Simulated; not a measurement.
# LiNO3: lattice vibrations and screening, part 4 of 4

This session takes LiNO3 and sets out to find the equilibrium cell, relax to small forces and stress, compute the phonons at Γ and, if it has a gap, its response to an electric field and read the electric field gradients at the nuclei.

DFT PBEsol, scalar-relativistic, plane waves, PAW. Earlier steps stand in the parts before.

**6. Field gradients**

File input.yaml:

```yaml
crystal:
  lattice:
    - [2.3456847479, 1.3542817206, 4.9849349104]
    - [-2.3456847479, 1.3542817206, 4.9849349104]
    - [0.0, -2.7085634413, 4.9849349104]
  atoms:
    - { symbol: Li, position: [0.0, 0.0, 0.0] }
    - { symbol: Li, position: [0.5, 0.5, 0.5] }
    - { symbol: "N", position: [0.25, 0.25, 0.25] }
    - { symbol: "N", position: [0.75, 0.75, 0.75] }
    - { symbol: O, position: [0.5172289187, 0.9827710813, 0.25] }
    - { symbol: O, position: [0.25, 0.5172289187, 0.9827710813] }
    - { symbol: O, position: [0.9827710813, 0.25, 0.5172289187] }
    - { symbol: O, position: [0.4827710813, 0.0172289187, 0.75] }
    - { symbol: O, position: [0.75, 0.4827710813, 0.0172289187] }
    - { symbol: O, position: [0.0172289187, 0.75, 0.4827710813] }
basis:
  ecutwfc: 420
kpoints:
  mp_grid: { grid: [6, 6, 6] }
hamiltonian:
  xc: pbesol
scf:
  occupations: { method: fixed }
output:
  forces: true
  stress: true
  eigenvalues: true
  efg: {}
checkpoint:
  read: start.run
  write: ck
  compress: false
  write_wavefunctions: false
  write_every: 100000
```

Started as:

```bash
dft run input.yaml --threads 4 --pin off --max-ram 10240MiB --backend cpu --events-out ev --progress --plain --runs-dir out
```

The log of the run:

```text
Warning: RAYON_NUM_THREADS=4 ignored (pool sized by the plan → 4); use --threads N
Engine: dft, x86_64-unknown-linux-gnu
Pseudopotentials: kind: paw
Pseudopotential: Li, paw, valence charge 3, recommended cutoff 420 eV (normal), Li.paw
Pseudopotential: N, paw, valence charge 5, recommended cutoff 420 eV (normal), N.paw
Pseudopotential: O, paw, valence charge 6, recommended cutoff 420 eV (normal), O.paw
Functional definition: PBEsol
  exchange = pbesol_x
  correlation = pbesol_c
Crystal: 10 atoms, lattice volume = 95.014 Å³
Basis set: ecut = 420 eV, 1889 PW (Γ), exchange–correlation on 80×80×80 points (8 copies of the dense FFT grid, shifted against one another)
Bands: 36, of which v1, the nominal top of the filled ones, is band 26 counted from 1 (25 counted from 0)
Symmetry: 12 space group operations
Space group: R-3c (ITA 167), of the structure as read, at distance tolerance 4.6e-5 Å
k-points: 32 of 216
Non-local potential: Li, projectors of the file, l = 0: 3, l = 1: 2, l = 2: 1
Non-local potential: N, projectors of the file, l = 0: 2, l = 1: 2, l = 2: 1
Non-local potential: O, projectors of the file, l = 0: 2, l = 1: 2, l = 2: 1
PAW form: soft (Blöchl's): semilocal exchange-correlation on the pseudo side does not see the compensation charge
PAW frozen core: N, regenerated for the run's functional, and the local potential with it (the file was generated under x = pbe(κ = 0.804, μ = 0.2195149727645171), c = pbe(β = 0.06672455060314922))
PAW frozen core: O, regenerated for the run's functional, and the local potential with it (the file was generated under x = pbe(κ = 0.804, μ = 0.2195149727645171), c = pbe(β = 0.06672455060314922))
PAW one-centre angular grid: Li, 110 points (default); XC on 64 Gauss nodes
PAW one-centre angular grid: N, 110 points (default); XC on 64 Gauss nodes
PAW one-centre angular grid: O, 110 points (default); XC on 64 Gauss nodes
Initial density: read from a saved state, or passed on in memory by an earlier SCF of this step, an earlier step, the calling program or the single point that the run made first
Initial wavefunctions: pseudopotential atomic-orbital guess
Functional: x = pbesol(κ = 0.804, μ = 0.12345679012345678), c = pbesol(β = 0.046)
iter 1 solved again at ethr=9.50e-8 eV; its pass at ethr=3.10e-3 eV (dr2=4.94e-5 eV) is discarded
SCF iter   1: F=—  HF=-4523.481881 eV  |F-HF|=—  |Δ(HF+E_count)|=         —  Δρ=8.20e-7  dr2=2.45e-10  ethr=9.50e-8  ⟨swp⟩=3.0  Hψ=6868  notcnv=0  defer=256
eigensolver tolerance schedule: the retry pair's looser diagonalisation over-reported the residual by 201762.37 of it (diagonalisation noise at an unbounded share of the residual, at the tolerance the schedule requests for it); recorded, not acted on — ethr = c·dr2/N_el stays at c = 1.0e-1
preconditioner: auto → Resta (q_TF=auto, 2.468 Å⁻¹)  ε∞=3.1  [insulator: Δε(μ)=3.124 eV  Ē_g=18.164 eV  n_scr=20 (ndim 8)  ℏωp=26.4 eV  f_vac=0.008  ε∞_Penn≈3.1]
SCF iter   2: F=-4523.481881 eV  HF=-4523.481881 eV  |F-HF|=6.82e-11  |Δ(HF+E_count)|=   2.08e-8  Δρ=4.55e-7  dr2=8.91e-11  ethr=1.00e-12  ⟨swp⟩=13.1  Hψ=6157  notcnv=0
SCF 1 converged in 2 iterations: F = -4523.481881 eV  dr2 = 8.91e-11
SCF converged after 2 iterations
Free energy (F): -4523.481881 eV
Harris-Foulkes:  -4523.481881 eV  (|F-HF|=6.82e-11)
Internal energy: -4523.481881 eV  (E = F + TS)
E sigma→0 (E₀):  -4523.481881 eV
Fermi energy:    2.861378 eV
--- Per-component energies (eV) ---
  E_band       = -445.592780
  E_kinetic    = 1353.017545
  E_local      = -3308.837377  (includes V_loc(G=0)·N_el)
  E_nonlocal   = 316.735511
  E_hartree    = 1100.158684
  E_xc         = -570.119190
  E_vxc        = -730.515175  (∫ρ·V_xc dr)
  E_paw        = -1198.402084  (= ΣΔE_a)
  E_vpaw       = -276.324883  (= ΣTr[D̂ρ^β])
  E_aug_tail   = 0.014737  (compensation charges beyond the density's cutoff)
  E_ewald      = -2216.317631
  E_core_change = 0.267925  (= ΣΔE_core)
  E_smearing   = -0.000000  (= −TS)
  E_closure    = 0.000000  (closes the sum)
  Σ components = -4523.481881   (vs F -4523.481881, Δ=0.00e0)
--- Forces (eV/Å), atoms counted from 1 ---
  atom   1  Li     0.00000000     0.00000000     0.00000000
  atom   2  Li    -0.00000000     0.00000000     0.00000000
  atom   3  N     -0.00000000     0.00000000     0.00000000
  atom   4  N      0.00000000     0.00000000     0.00000000
  atom   5  O     -0.00004243     0.00000000     0.00000000
  atom   6  O      0.00002122    -0.00003675    -0.00000000
  atom   7  O      0.00002122     0.00003675     0.00000000
  atom   8  O      0.00004243     0.00000000     0.00000000
  atom   9  O     -0.00002122     0.00003675     0.00000000
  atom  10  O     -0.00002122    -0.00003675    -0.00000000
  max |Σ_I F_I| component: 3.47e-18 eV/Å
--- Stress (GPa, compression-positive) ---
        0.002749      -0.000000       0.000000
       -0.000000       0.002749       0.000000
        0.000000       0.000000       0.002591
  P = ⅓ Tr σ = 0.0027 GPa (0.027 kbar)
--- PAW observables at the nuclei: V_zz in 10²¹ V/m², potentials from the cell's mean, atoms counted from 1 ---
  atom   1  Li V_zz =    -0.052299   η = 0.0000   by run symmetry: allowed
            electrostatic potential = -166.176897 V   contact ρ = none
  atom   2  Li V_zz =    -0.052299   η = 0.0000   by run symmetry: allowed
            electrostatic potential = -166.176897 V   contact ρ = none
  atom   3  N  V_zz =    -1.160795   η = 0.0000   by run symmetry: allowed
            electrostatic potential = -502.274290 V   contact ρ = none
  atom   4  N  V_zz =    -1.160795   η = 0.0000   by run symmetry: allowed
            electrostatic potential = -502.274290 V   contact ρ = none
  atom   5  O  V_zz =   +20.526869   η = 0.8429   by run symmetry: allowed
            electrostatic potential = -617.015091 V   contact ρ = none
  atom   6  O  V_zz =   +20.526869   η = 0.8429   by run symmetry: allowed
            electrostatic potential = -617.015091 V   contact ρ = none
  atom   7  O  V_zz =   +20.526869   η = 0.8429   by run symmetry: allowed
            electrostatic potential = -617.015091 V   contact ρ = none
  atom   8  O  V_zz =   +20.526869   η = 0.8429   by run symmetry: allowed
            electrostatic potential = -617.015091 V   contact ρ = none
  atom   9  O  V_zz =   +20.526869   η = 0.8429   by run symmetry: allowed
            electrostatic potential = -617.015091 V   contact ρ = none
  atom  10  O  V_zz =   +20.526869   η = 0.8429   by run symmetry: allowed
            electrostatic potential = -617.015091 V   contact ρ = none
--- Band table (eV; the first three rows and the last of 32) ---
  k-point 0: bands = ["-39.5232", "-39.5195", "-22.9489", "-22.7085", "-17.2583", "-17.2583", "-17.1238", "-17.1238", "-7.1711", "-6.8990", "-5.6913", "-4.6786", "-4.6786", "-4.3136", "-4.3136", "-4.2721", "0.7214", "0.7214", "0.7639", "0.7639", "1.2653", "1.2653", "1.9295", "1.9696", "1.9696", "2.0996", "5.9910", "6.6937", "9.6311", "11.9790", "14.0826", "14.0826", "14.3798", "14.6927", "15.1007", "15.1007"]
  k-point 1: bands = ["-39.5229", "-39.5197", "-22.9265", "-22.7167", "-17.2774", "-17.2576", "-17.1560", "-17.1405", "-7.0428", "-6.7880", "-5.6181", "-4.6484", "-4.6261", "-4.5444", "-4.2953", "-4.1578", "0.5270", "0.5501", "0.6681", "0.7153", "1.1850", "1.2110", "1.7554", "1.8103", "2.2098", "2.3143", "6.0636", "6.6976", "9.9950", "12.2117", "13.4234", "13.8207", "14.0377", "14.6955", "15.2779", "15.3147"]
  k-point 2: bands = ["-39.5221", "-39.5203", "-22.8690", "-22.7459", "-17.3054", "-17.2490", "-17.2297", "-17.1807", "-6.7470", "-6.5800", "-5.3943", "-4.8314", "-4.5620", "-4.5063", "-4.2917", "-4.1971", "0.1710", "0.2382", "0.3700", "0.5796", "1.0207", "1.2224", "1.5399", "1.6077", "2.5602", "2.6601", "6.2540", "6.6459", "10.8460", "12.2199", "12.8431", "13.2210", "13.9805", "14.1187", "15.6661", "15.7469"]
  k-point 31: bands = ["-39.5213", "-39.5213", "-22.8301", "-22.8301", "-17.1924", "-17.1924", "-17.1924", "-17.1924", "-7.1805", "-7.1805", "-4.7840", "-4.7840", "-4.4813", "-4.4813", "-4.4813", "-4.4813", "0.8564", "0.8564", "0.8564", "0.8564", "1.4464", "1.4464", "1.4464", "1.4464", "1.9789", "1.9789", "6.0901", "6.0901", "11.0872", "11.0872", "14.1189", "14.1189", "14.1189", "14.1189", "15.0385", "15.0385"]
```

It took 1.6 s on 4 threads of Intel Xeon at 2.70GHz, shared host; peak memory 0.48 GiB.

Field gradients at the distinct sites:

```csv
atom,V_zz (10²¹ V/m²),η
Li1,-0.052,0.00
N3,-1.16,0.00
O5,20.53,0.84
```

**7. Results**

The summary covers parts 1 to 4. Changes of volume or cell count from the first structure of part 1.

```
                                                               quantity                                                                        value
                                            relaxed cell (conventional)  a = 4.691 Å, b = 4.691 Å, c = 14.955 Å, α = 90.00°, β = 90.00°, γ = 120.00°
                                                   space group (0.01 Å)                                                               R-3c (No. 167)
                                                                 volume                                                                 9.50 Å³/atom
formation energy (elements from runs with the same settings, not shown)                                                                -1.08 eV/atom
                              optical modes at Γ (without the LO field)                                                             129 to 1385 cm⁻¹
                                                   ε∞, principal values                                                             2.10, 2.97, 2.97
                                                  ε0 with the ions free                                                                6.2, 7.9, 7.9
                                                      mean Born charges                                                 Li +1.23, N +1.97, O -1.06 e
                                                 LO modes for q along x                                                     157, 293, 429, 1475 cm⁻¹
                                                  largest V_zz, in size                                                        20.53 ×10²¹ V/m² at O
```

What this shows: The relaxed volume is 2.4 % larger than at the start. All optical modes at Γ are real, so no distortion that keeps the cell lowers the energy to second order; that says nothing of other wave vectors. Of the static screening, 64 % comes from the ions' motion, most of it from the mode at 289 cm⁻¹. Measured lines, each beside the nearest calculated frequency (matched by position alone): 843 measured, 821 calculated; 738 measured, 726 calculated cm⁻¹; the first is 843 cm⁻¹ (powder; “Infrared Studies of Aragonite, Calcite, and Vaterite Type Structures in the Borates, Carbonates, and Nitrates”, 1961, pmc:5287277). The largest field gradient is at O5 (20.53 ×10²¹ V/m²); where the nucleus has a quadrupole moment, the product sets the coupling seen in NMR or NQR. η reaches 0.84, at a site without such an axis as would force it to zero.
